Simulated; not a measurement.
# ScAl2: scans of the energy surface, part 2 of 2

Aim: for ScAl2, get the zone-centre phonons and freeze in mode 4 at growing amplitude.

DFT PBEsol, scalar-relativistic, plane waves, PAW. Earlier steps stand in the parts before.

## Step 10: x = 0.075 Å

input.yaml

```yaml
crystal:
  lattice:
    - [0.0, 3.7634024185, 3.7634024185]
    - [3.7634024185, 0.0, 3.7634024185]
    - [3.7634024185, 3.7634024185, 0.0]
  atoms:
    - { symbol: Sc, position: [0.5, 0.5, 0.5] }
    - { symbol: Sc, position: [0.75, 0.75, 0.75] }
    - { symbol: Al, position: [0.1168641117, 0.1168641117, 0.1412717766] }
    - { symbol: Al, position: [0.625, 0.125, 0.1168641117] }
    - { symbol: Al, position: [0.125, 0.625, 0.1168641117] }
    - { symbol: Al, position: [0.1331358883, 0.1331358883, 0.625] }
basis:
  ecutwfc: 420
kpoints:
  mp_grid: { grid: [12, 12, 12] }
hamiltonian:
  xc: pbesol
scf:
  occupations: { method: gaussian, width: 0.15 }
output:
  forces: true
  stress: true
  eigenvalues: true
```

Launch:

```sh
$ dft run input.yaml --threads 2 --pin off --max-ram 5120MiB --backend cpu --events-out ev --progress --plain --runs-dir out
```

The program printed, cut to the lines that bear on the results:

```text
Warning: RAYON_NUM_THREADS=2 ignored (pool sized by the plan → 2); use --threads N
[...]
Pseudopotentials: kind: paw
Pseudopotential: Sc, paw, valence charge 11, recommended cutoff 420 eV (normal), Sc.paw
Pseudopotential: Al, paw, valence charge 3, recommended cutoff 420 eV (normal), Al.paw
Functional definition: PBEsol
[...]
Crystal: 6 atoms, lattice volume = 106.604 Å³
Basis set: ecut = 420 eV, 2085 PW (Γ), exchange–correlation on 72×72×72 points (8 copies of the dense FFT grid, shifted against one another)
Bands: 23, of which v1, the nominal top of the filled ones, is band 17 counted from 1 (16 counted from 0)
Symmetry: 4 space group operations
Space group: Ima2 (ITA 46), of the structure as read, at distance tolerance 4.7e-5 Å
k-points: 280 of 1728 (time reversal used)
[...]
SCF iter   1: F=—  HF=-6323.880781 eV  |F-HF|=—  |Δ(HF+E_count)|=         —  Δρ=3.19e-3  dr2=1.10e-2  ethr=1.77e-3  ⟨swp⟩=6.0  Hψ=33568  notcnv=0
[...]
SCF iter   6: F=-6323.877919 eV  HF=-6323.877919 eV  |F-HF|=2.01e-9  |Δ(HF+E_count)|=   1.77e-8  Δρ=2.48e-6  dr2=7.14e-9  ethr=2.94e-10  ⟨swp⟩=7.5  Hψ=24828  notcnv=0
[...]
SCF converged after 6 iterations
Free energy (F): -6323.877919 eV
[...]
E sigma→0 (E₀):  -6323.857186 eV
Entropy (-TS):   -0.041465 eV (-6.911 meV/atom)
Fermi energy:    9.079542 eV
[...]
--- Forces (eV/Å), atoms counted from 1 ---
  atom   1  Sc     0.00013977     0.00013977     0.02217906
  atom   2  Sc     0.00013977     0.00013977    -0.02217906
  atom   3  Al    -0.07785699    -0.07785699     0.15665472
  atom   4  Al     0.07771800     0.07771800     0.00000000
  atom   5  Al     0.07771800     0.07771800     0.00000000
  atom   6  Al    -0.07785699    -0.07785699    -0.15665472
[...]
--- Stress (GPa, compression-positive) ---
        0.050230      -0.022969       0.000000
       -0.022969       0.050230       0.000000
        0.000000       0.000000       0.093839
  P = ⅓ Tr σ = 0.0648 GPa (0.648 kbar)
--- Band table (eV; the first three rows and the last of 280) ---
[... band rows left out ...]
[...]
```

Run time: 31 s. Hardware: 2 threads of Arm Neoverse V1, shared host; peak memory 0.77 GiB.

## Step 11: x = 0.045 Å

input.yaml

```yaml
crystal:
  lattice:
    - [0.0, 3.7634024185, 3.7634024185]
    - [3.7634024185, 0.0, 3.7634024185]
    - [3.7634024185, 3.7634024185, 0.0]
  atoms:
    - { symbol: Sc, position: [0.5, 0.5, 0.5] }
    - { symbol: Sc, position: [0.75, 0.75, 0.75] }
    - { symbol: Al, position: [0.120118467, 0.120118467, 0.134763066] }
    - { symbol: Al, position: [0.625, 0.125, 0.120118467] }
    - { symbol: Al, position: [0.125, 0.625, 0.120118467] }
    - { symbol: Al, position: [0.129881533, 0.129881533, 0.625] }
basis:
  ecutwfc: 420
kpoints:
  mp_grid: { grid: [12, 12, 12] }
hamiltonian:
  xc: pbesol
scf:
  occupations: { method: gaussian, width: 0.15 }
output:
  forces: true
  stress: true
  eigenvalues: true
```

Launch:

```sh
$ dft run input.yaml --threads 2 --pin off --max-ram 5120MiB --backend cpu --events-out ev --progress --plain --runs-dir out
```

The program printed, cut to the lines that bear on the results:

```text
[...]
SCF converged after 6 iterations
Free energy (F): -6323.890128 eV
[...]
E sigma→0 (E₀):  -6323.869386 eV
Entropy (-TS):   -0.041484 eV (-6.914 meV/atom)
Fermi energy:    9.080486 eV
[...]
--- Forces (eV/Å), atoms counted from 1 ---
  atom   1  Sc     0.00003046     0.00003046     0.00796077
  atom   2  Sc     0.00003046     0.00003046    -0.00796077
  atom   3  Al    -0.04657970    -0.04657970     0.09336236
  atom   4  Al     0.04654992     0.04654992    -0.00000000
  atom   5  Al     0.04654992     0.04654992    -0.00000000
  atom   6  Al    -0.04657970    -0.04657970    -0.09336236
[...]
--- Stress (GPa, compression-positive) ---
        0.028721      -0.008304       0.000000
       -0.008304       0.028721       0.000000
        0.000000       0.000000       0.044288
  P = ⅓ Tr σ = 0.0339 GPa (0.339 kbar)
--- Band table (eV; the first three rows and the last of 280) ---
  k-point 0: bands = ["-40.0058", "-39.9636", "-18.7857", "-18.7856", "-18.7853", "-18.6721", "-18.6719", "-18.6716", "-0.6408", "5.0807", "6.5479", "6.5488", "6.5533", "6.6616", "6.6636", "6.6643", "7.3672", "7.3684", "9.4245", "11.2218", "11.2224", "11.2246", "11.9007"]
[...]
```

Wall time 31 s (2 threads of Arm Neoverse V1, shared host); peak memory 0.77 GiB.

## Step 12: x = 0.015 Å

input.yaml

```yaml
crystal:
  lattice:
    - [0.0, 3.7634024185, 3.7634024185]
    - [3.7634024185, 0.0, 3.7634024185]
    - [3.7634024185, 3.7634024185, 0.0]
  atoms:
    - { symbol: Sc, position: [0.5, 0.5, 0.5] }
    - { symbol: Sc, position: [0.75, 0.75, 0.75] }
    - { symbol: Al, position: [0.1233728223, 0.1233728223, 0.1282543553] }
    - { symbol: Al, position: [0.625, 0.125, 0.1233728223] }
    - { symbol: Al, position: [0.125, 0.625, 0.1233728223] }
    - { symbol: Al, position: [0.1266271777, 0.1266271777, 0.625] }
basis:
  ecutwfc: 420
kpoints:
  mp_grid: { grid: [12, 12, 12] }
hamiltonian:
  xc: pbesol
scf:
  occupations: { method: gaussian, width: 0.15 }
output:
  forces: true
  stress: true
  eigenvalues: true
```

Launch:

```sh
$ dft run input.yaml --threads 2 --pin off --max-ram 5120MiB --backend cpu --events-out ev --progress --plain --runs-dir out
```

The program printed, cut to the lines that bear on the results:

```text
[...]
SCF converged after 6 iterations
Free energy (F): -6323.896212 eV
[...]
E sigma→0 (E₀):  -6323.875465 eV
Entropy (-TS):   -0.041494 eV (-6.916 meV/atom)
Fermi energy:    9.080960 eV
[...]
--- Forces (eV/Å), atoms counted from 1 ---
  atom   1  Sc     0.00000152     0.00000152     0.00088126
  atom   2  Sc     0.00000152     0.00000152    -0.00088126
  atom   3  Al    -0.01550417    -0.01550417     0.03101570
  atom   4  Al     0.01550326     0.01550326    -0.00000000
  atom   5  Al     0.01550326     0.01550326    -0.00000000
  atom   6  Al    -0.01550417    -0.01550417    -0.03101570
[...]
--- Stress (GPa, compression-positive) ---
        0.017999      -0.000924       0.000000
       -0.000924       0.017999       0.000000
       -0.000000       0.000000       0.019722
  P = ⅓ Tr σ = 0.0186 GPa (0.186 kbar)
--- Band table (eV; the first three rows and the last of 280) ---
  k-point 0: bands = ["-40.0073", "-39.9650", "-18.7867", "-18.7867", "-18.7867", "-18.6731", "-18.6731", "-18.6730", "-0.6420", "5.0768", "6.5510", "6.5510", "6.5516", "6.6613", "6.6616", "6.6616", "7.3682", "7.3683", "9.4261", "11.2238", "11.2238", "11.2241", "11.9011"]
[...]
```

Run time: 33 s. Hardware: 2 threads of Arm Neoverse V1, shared host; peak memory 0.77 GiB.

## Step 13: All points together

Collected from the runs (energy zero: the undisturbed cell):

```tsv
x (Å)	ΔE (meV/cell)	force along the mode (eV/Å)	pressure (GPa)
-0.120	49.0	0.825	0.1
-0.060	12.2	0.407	0.0
0.000	0.0	0.000	0.0
0.015	0.8	-0.101	0.0
0.030	3.0	-0.203	0.0
0.045	6.8	-0.305	0.0
0.075	19.1	-0.510	0.1
0.090	27.5	-0.614	0.1
0.105	37.5	-0.719	0.1
```

Not run, since symmetry makes them alike: 0.120 repeats -0.120, -0.090 repeats 0.090, 0.060 repeats -0.060, -0.030 repeats 0.030. Energy, pressure and gap are the same there.

## Step 14: Summary of results

The summary covers parts 1 to 2.

| quantity | value |
| --- | --- |
| modes | 18 from 0 to 474 cm⁻¹ |
| harmonic wavenumber of the mode (freezing in a mode) | 160 cm⁻¹ |
| the same from the force at an amplitude of 0.015 Å (freezing in a mode) | 160 cm⁻¹ |

**Reading.** Normal modes: no mode of this cell is imaginary beyond 10 cm⁻¹; other wave vectors were not probed. Freezing in a mode: the force at the smallest amplitude gives 160 cm⁻¹ against 160 cm⁻¹ from the phonon run, so the curve is close to a parabola there. The undisturbed cell stays the lowest of the sampled points.
